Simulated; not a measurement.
# C₄H₁₀AlF: one molecule under many settings, part 2 of 2

Gaussian basis; the settings change from run to run. The steps go on from the part before.

### 8 revPBE0/def2-mTZVP

This run has D3(BJ) dispersion.

Contents of in.yaml:

```yaml
crystal:
  periodic: [false, false, false]
  atoms:
    - {symbol: C, position_ang: [1.474656, -2.033405, 0.035104]}
    - {symbol: C, position_ang: [1.183915, -1.172571, -1.194773]}
    - {symbol: Al, position_ang: [-0.009426, 0.344301, -0.895496]}
    - {symbol: F, position_ang: [-0.354938, 1.300931, -2.207349]}
    - {symbol: C, position_ang: [-0.822888, 0.822407, 0.814409]}
    - {symbol: C, position_ang: [-1.730223, 2.052092, 0.826008]}
    - {symbol: H, position_ang: [0.561483, -2.466030, 0.453325]}
    - {symbol: H, position_ang: [2.147676, -2.864978, -0.193842]}
    - {symbol: H, position_ang: [1.942562, -1.453500, 0.835568]}
    - {symbol: H, position_ang: [2.119039, -0.785910, -1.619934]}
    - {symbol: H, position_ang: [0.754217, -1.785668, -1.997330]}
    - {symbol: H, position_ang: [-0.008104, 0.942505, 1.541856]}
    - {symbol: H, position_ang: [-1.370697, -0.059589, 1.174144]}
    - {symbol: H, position_ang: [-2.573376, 1.937075, 0.140638]}
    - {symbol: H, position_ang: [-1.194443, 2.951025, 0.511808]}
    - {symbol: H, position_ang: [-2.142353, 2.248514, 1.820364]}
basis:
  gaussian: {orbitals: def2-mTZVP}
hamiltonian: {xc: {name: revPBE0}, dispersion: d3bj}
output: {forces: true}
```

Launch:

```
dft run in.yaml --threads 4 --pin off --events-out ev --progress --plain --max-ram 11315MiB
```

Standard output:

```text
Functional definition: revPBE0
  name "revPBE0"
  cite "Zhang & Yang, Phys. Rev. Lett. 80, 890 (1998) doi:10.1103/PhysRevLett.80.890"
  cite "Adamo & Barone, J. Chem. Phys. 110, 6158 (1999) doi:10.1063/1.478522"
  cite "Perdew, Burke & Ernzerhof, Phys. Rev. Lett. 77, 3865 (1996) doi:10.1103/PhysRevLett.77.3865"
  parameter a = 0.25
  parameter kappa = 1.245
  parameter beta = 0.06672455060314922
  exchange = (1 - a)*pbe_x(kappa = kappa, mu = beta*pi^2/3) + a*exact_x
  correlation = pbe_c(beta = beta)
1406 factors; integrals over basis functions are off by at most 1.1e-3 eV
mean field evaluation 1: about -13609.4202 eV, gradient 8.6e1 eV
mean field evaluation 2: about -13601.4691 eV, gradient 1.0e2 eV
mean field evaluation 4: about -13625.0688 eV, gradient 5.6e0 eV
mean field evaluation 8: about -13625.3320 eV, gradient 1.3e-1 eV
mean field evaluation 16: about -13625.3320 eV, gradient 3.1e-5 eV
mean field -13625.33202074 eV, -500.7217161805 hartree, gradient 3.1e-5 eV, S^2 0.000000; 0 other end points of the search recorded, 0 dependent functions left out
the calculation of the forces begins
reference -13625.33207371 eV, -500.7217181269 hartree; 28, 28 occupied and 119, 119 virtual orbitals, 1406 factors
Total energy: -13625.99124062 eV, -500.7459420640 hartree
Atom 0 at     1.474656    -2.033405     0.035104 Å, force     0.007545    -0.026892     0.044960 eV/Å
Atom 1 at     1.183915    -1.172571    -1.194773 Å, force     0.010803     0.016838    -0.081878 eV/Å
Atom 2 at    -0.009426     0.344301    -0.895496 Å, force     0.008334    -0.064627     0.142528 eV/Å
Atom 3 at    -0.354938     1.300931    -2.207349 Å, force    -0.053981     0.163335    -0.242214 eV/Å
Atom 4 at    -0.822888     0.822407     0.814409 Å, force     0.042048    -0.077864     0.056860 eV/Å
Atom 5 at    -1.730223     2.052092     0.826008 Å, force    -0.024680     0.037706    -0.011209 eV/Å
Atom 6 at     0.561483    -2.466030     0.453325 Å, force    -0.012504    -0.009338     0.002709 eV/Å
Atom 7 at     2.147676    -2.864978    -0.193842 Å, force     0.011069    -0.013267    -0.005112 eV/Å
Atom 8 at     1.942562    -1.453500     0.835568 Å, force     0.010411     0.007507     0.008973 eV/Å
Atom 9 at     2.119039    -0.785910    -1.619934 Å, force     0.035954    -0.035309    -0.005692 eV/Å
Atom 10 at     0.754217    -1.785668    -1.997330 Å, force     0.025054    -0.043212    -0.008669 eV/Å
Atom 11 at    -0.008104     0.942505     1.541856 Å, force    -0.016924     0.021462     0.044041 eV/Å
Atom 12 at    -1.370697    -0.059589     1.174144 Å, force    -0.030374     0.011621     0.040513 eV/Å
Atom 13 at    -2.573376     1.937075     0.140638 Å, force    -0.014266    -0.004068    -0.005307 eV/Å
Atom 14 at    -1.194443     2.951025     0.511808 Å, force     0.008775     0.012987     0.001100 eV/Å
Atom 15 at    -2.142353     2.248514     1.820364 Å, force    -0.007266     0.003122     0.018397 eV/Å
Dipole moment:     0.097119    -0.245777     0.306684 e Å
```

Run time: 2.9 s. Hardware: 4 threads of Arm Neoverse V1, shared host.

Largest force 0.297 eV/Å, dipole 1.94 D.

### 9 r2SCANh/def2-SVP

Options: finite nuclei, D4 dispersion.

in.yaml, as its differences from that of step 8:

```diff
@@ -20,4 +20,4 @@
 basis:
-  gaussian: {orbitals: def2-mTZVP}
-hamiltonian: {xc: {name: revPBE0}, dispersion: d3bj}
+  gaussian: {orbitals: def2-SVP, nuclear_model: gaussian}
+hamiltonian: {xc: {name: r2SCANh}, dispersion: d4}
 output: {forces: true}
```

The command is unchanged.

Standard output:

```text
Functional definition: r2SCANh
  name "r2SCANh"
  cite "Bursch, Neugebauer, Ehlert & Grimme, J. Chem. Phys. 156, 134105 (2022) doi:10.1063/5.0086040"
  cite "Furness, Kaplan, Ning, Perdew & Sun, J. Phys. Chem. Lett. 11, 8208 (2020) doi:10.1021/acs.jpclett.0c02405"
  cite "Furness, Kaplan, Ning, Perdew & Sun, J. Phys. Chem. Lett. 11, 9248 (2020) doi:10.1021/acs.jpclett.0c03077"
  parent r2scan
  parameter a = 0.1
  parameter k0 = 0.174
  parameter k1 = 0.065
  parameter a1 = 4.9479
  exchange = (1 - a)*r2scan_x(k0 = k0, k1 = k1, a1 = a1) + a*exact_x
  correlation = r2scan_c
1388 factors; integrals over basis functions are off by at most 1.4e-3 eV
mean field evaluation 1: about -13600.5945 eV, gradient 7.8e1 eV
mean field evaluation 2: about -13591.8430 eV, gradient 9.9e1 eV
mean field evaluation 4: about -13614.9128 eV, gradient 4.6e0 eV
mean field evaluation 8: about -13615.0725 eV, gradient 1.0e-1 eV
mean field evaluation 16: about -13615.0725 eV, gradient 1.1e-5 eV
mean field -13615.07253015 eV, -500.3446868554 hartree, gradient 1.1e-5 eV, S^2 0.000000; 0 other end points of the search recorded, 0 dependent functions left out
the calculation of the forces begins
reference -13615.07254251 eV, -500.3446873097 hartree; 28, 28 occupied and 110, 110 virtual orbitals, 1388 factors
Total energy: -13615.15409587 eV, -500.3476843402 hartree
Atom 0 at     1.474656    -2.033405     0.035104 Å, force    -0.027947     0.104464    -0.174950 eV/Å
Atom 1 at     1.183915    -1.172571    -1.194773 Å, force    -0.153738     0.113517     0.256206 eV/Å
Atom 2 at    -0.009426     0.344301    -0.895496 Å, force     0.091040    -0.223407     0.270229 eV/Å
Atom 3 at    -0.354938     1.300931    -2.207349 Å, force    -0.090960     0.235101    -0.300236 eV/Å
Atom 4 at    -0.822888     0.822407     0.814409 Å, force    -0.011253     0.115588    -0.273694 eV/Å
Atom 5 at    -1.730223     2.052092     0.826008 Å, force     0.117708    -0.163242     0.008876 eV/Å
Atom 6 at     0.561483    -2.466030     0.453325 Å, force    -0.197665    -0.109552     0.102115 eV/Å
Atom 7 at     2.147676    -2.864978    -0.193842 Å, force     0.148791    -0.192440    -0.027938 eV/Å
Atom 8 at     1.942562    -1.453500     0.835568 Å, force     0.111684     0.117256     0.187705 eV/Å
Atom 9 at     2.119039    -0.785910    -1.619934 Å, force     0.213417     0.084546    -0.117920 eV/Å
Atom 10 at     0.754217    -1.785668    -1.997330 Å, force    -0.087674    -0.136365    -0.201409 eV/Å
Atom 11 at    -0.008104     0.942505     1.541856 Å, force     0.182220     0.006966     0.176333 eV/Å
Atom 12 at    -1.370697    -0.059589     1.174144 Å, force    -0.109176    -0.207255     0.098093 eV/Å
Atom 13 at    -2.573376     1.937075     0.140638 Å, force    -0.199518    -0.017867    -0.148109 eV/Å
Atom 14 at    -1.194443     2.951025     0.511808 Å, force     0.113446     0.212467    -0.063641 eV/Å
Atom 15 at    -2.142353     2.248514     1.820364 Å, force    -0.100378     0.060224     0.208340 eV/Å
Dipole moment:     0.084773    -0.220299     0.283217 e Å
```

Wall time 4.3 s (4 threads of Arm Neoverse V1, shared host).

Largest force 0.392 eV/Å, dipole 1.77 D.

### 10 B3LYP5/pcseg-2

in.yaml, as its differences from that of step 9:

```diff
@@ -20,4 +20,3 @@
 basis:
-  gaussian: {orbitals: def2-SVP, nuclear_model: gaussian}
-hamiltonian: {xc: {name: r2SCANh}, dispersion: d4}
-output: {forces: true}
+  gaussian: {orbitals: pcseg-2}
+hamiltonian: {xc: {name: B3LYP5}}
```

Launched as before.

Standard output:

```text
Functional definition: B3LYP5
  name "B3LYP5"
  cite "Stephens, Devlin, Chabalowski & Frisch, J. Phys. Chem. 98, 11623 (1994) doi:10.1021/j100096a001"
  cite "Becke, Phys. Rev. A 38, 3098 (1988) doi:10.1103/PhysRevA.38.3098"
  cite "Lee, Yang & Parr, Phys. Rev. B 37, 785 (1988) doi:10.1103/PhysRevB.37.785"
  cite "Vosko, Wilk & Nusair, Can. J. Phys. 58, 1200 (1980) doi:10.1139/p80-159"
  parameter a0 = 0.2
  parameter ax = 0.72
  parameter ac = 0.81
  exchange = (1 - a0 - ax)*slater_x + ax*b88_x + a0*exact_x
  correlation = (1 - ac)*vwn5_c + ac*lyp_c
1589 factors; their error is unknown
mean field evaluation 1: about -13604.4241 eV, gradient 9.9e1 eV
mean field evaluation 2: about -13583.3687 eV, gradient 1.3e2 eV
mean field evaluation 4: about -13626.0180 eV, gradient 8.3e0 eV
mean field evaluation 8: about -13626.1324 eV, gradient 1.1e-1 eV
mean field evaluation 16: about -13626.1319 eV, gradient 2.9e-4 eV
mean field -13626.13192644 eV, -500.7511121727 hartree, gradient 2.8e-5 eV, S^2 0.000000; 0 other end points of the search recorded, 0 dependent functions left out
reference -13626.13227647 eV, -500.7511250363 hartree; 28, 28 occupied and 296, 296 virtual orbitals, 1589 factors
Total energy: -13626.13227647 eV, -500.7511250363 hartree
```

Wall time 4.9 s (4 threads of Arm Neoverse V1, shared host).

### 11 The runs in one table

```csv
level,charge,multiplicity,geometry,functions,energy (eV),time
revPBE0/ANO-RCC-VTZP,0,1,scaled,324,-13640.170,12 s
B3LYP5/def2-mTZVPP,0,1,shaken,172,-13624.810,2.3 s
B2GP-PLYP/def2-TZVP,0,3,shaken,252,-13610.609,60 s
B3LYP5/def2-SVPD,0,1,shaken,207,-13615.045,16 s
r2SCAN/6-31G,0,1,relaxed,78,-13620.210,2.4 s
B3LYP5/def2-SVP,0,1,shaken,138,-13612.918,1.8 s
revPBE0/def2-mTZVP,0,1,relaxed,147,-13625.991,2.9 s
r2SCANh/def2-SVP,0,1,relaxed,138,-13615.154,4.3 s
B3LYP5/pcseg-2,0,1,relaxed,324,-13626.132,4.9 s
```

### 12 Results

This closing draws on all 2 parts.

| quantity | value |
| --- | --- |
| runs | 9 |
| quickest | B3LYP5/def2-SVP, 1.8 s |
| slowest | B2GP-PLYP/def2-TZVP, 60 s |
| spread of total energies, same state and geometry | 11.0 eV |
| dipole, same state and geometry | 1.77 to 2.25 D |

What this shows: B2GP-PLYP/def2-TZVP took 33 times as long as B3LYP5/def2-SVP. The jobs differ in tasks and options as well as level. The totals spread over 11 eV; they can't be compared across methods or bases. At the PBE0-D4/def2-TZVP geometry and in the same state, the sound runs without point charges leave forces up to 1.81 eV/Å (r2SCAN/6-31G), against 5.1 eV/Å where the atoms were moved. At that geometry and state the dipole changes by 27 % between the lowest and highest value.
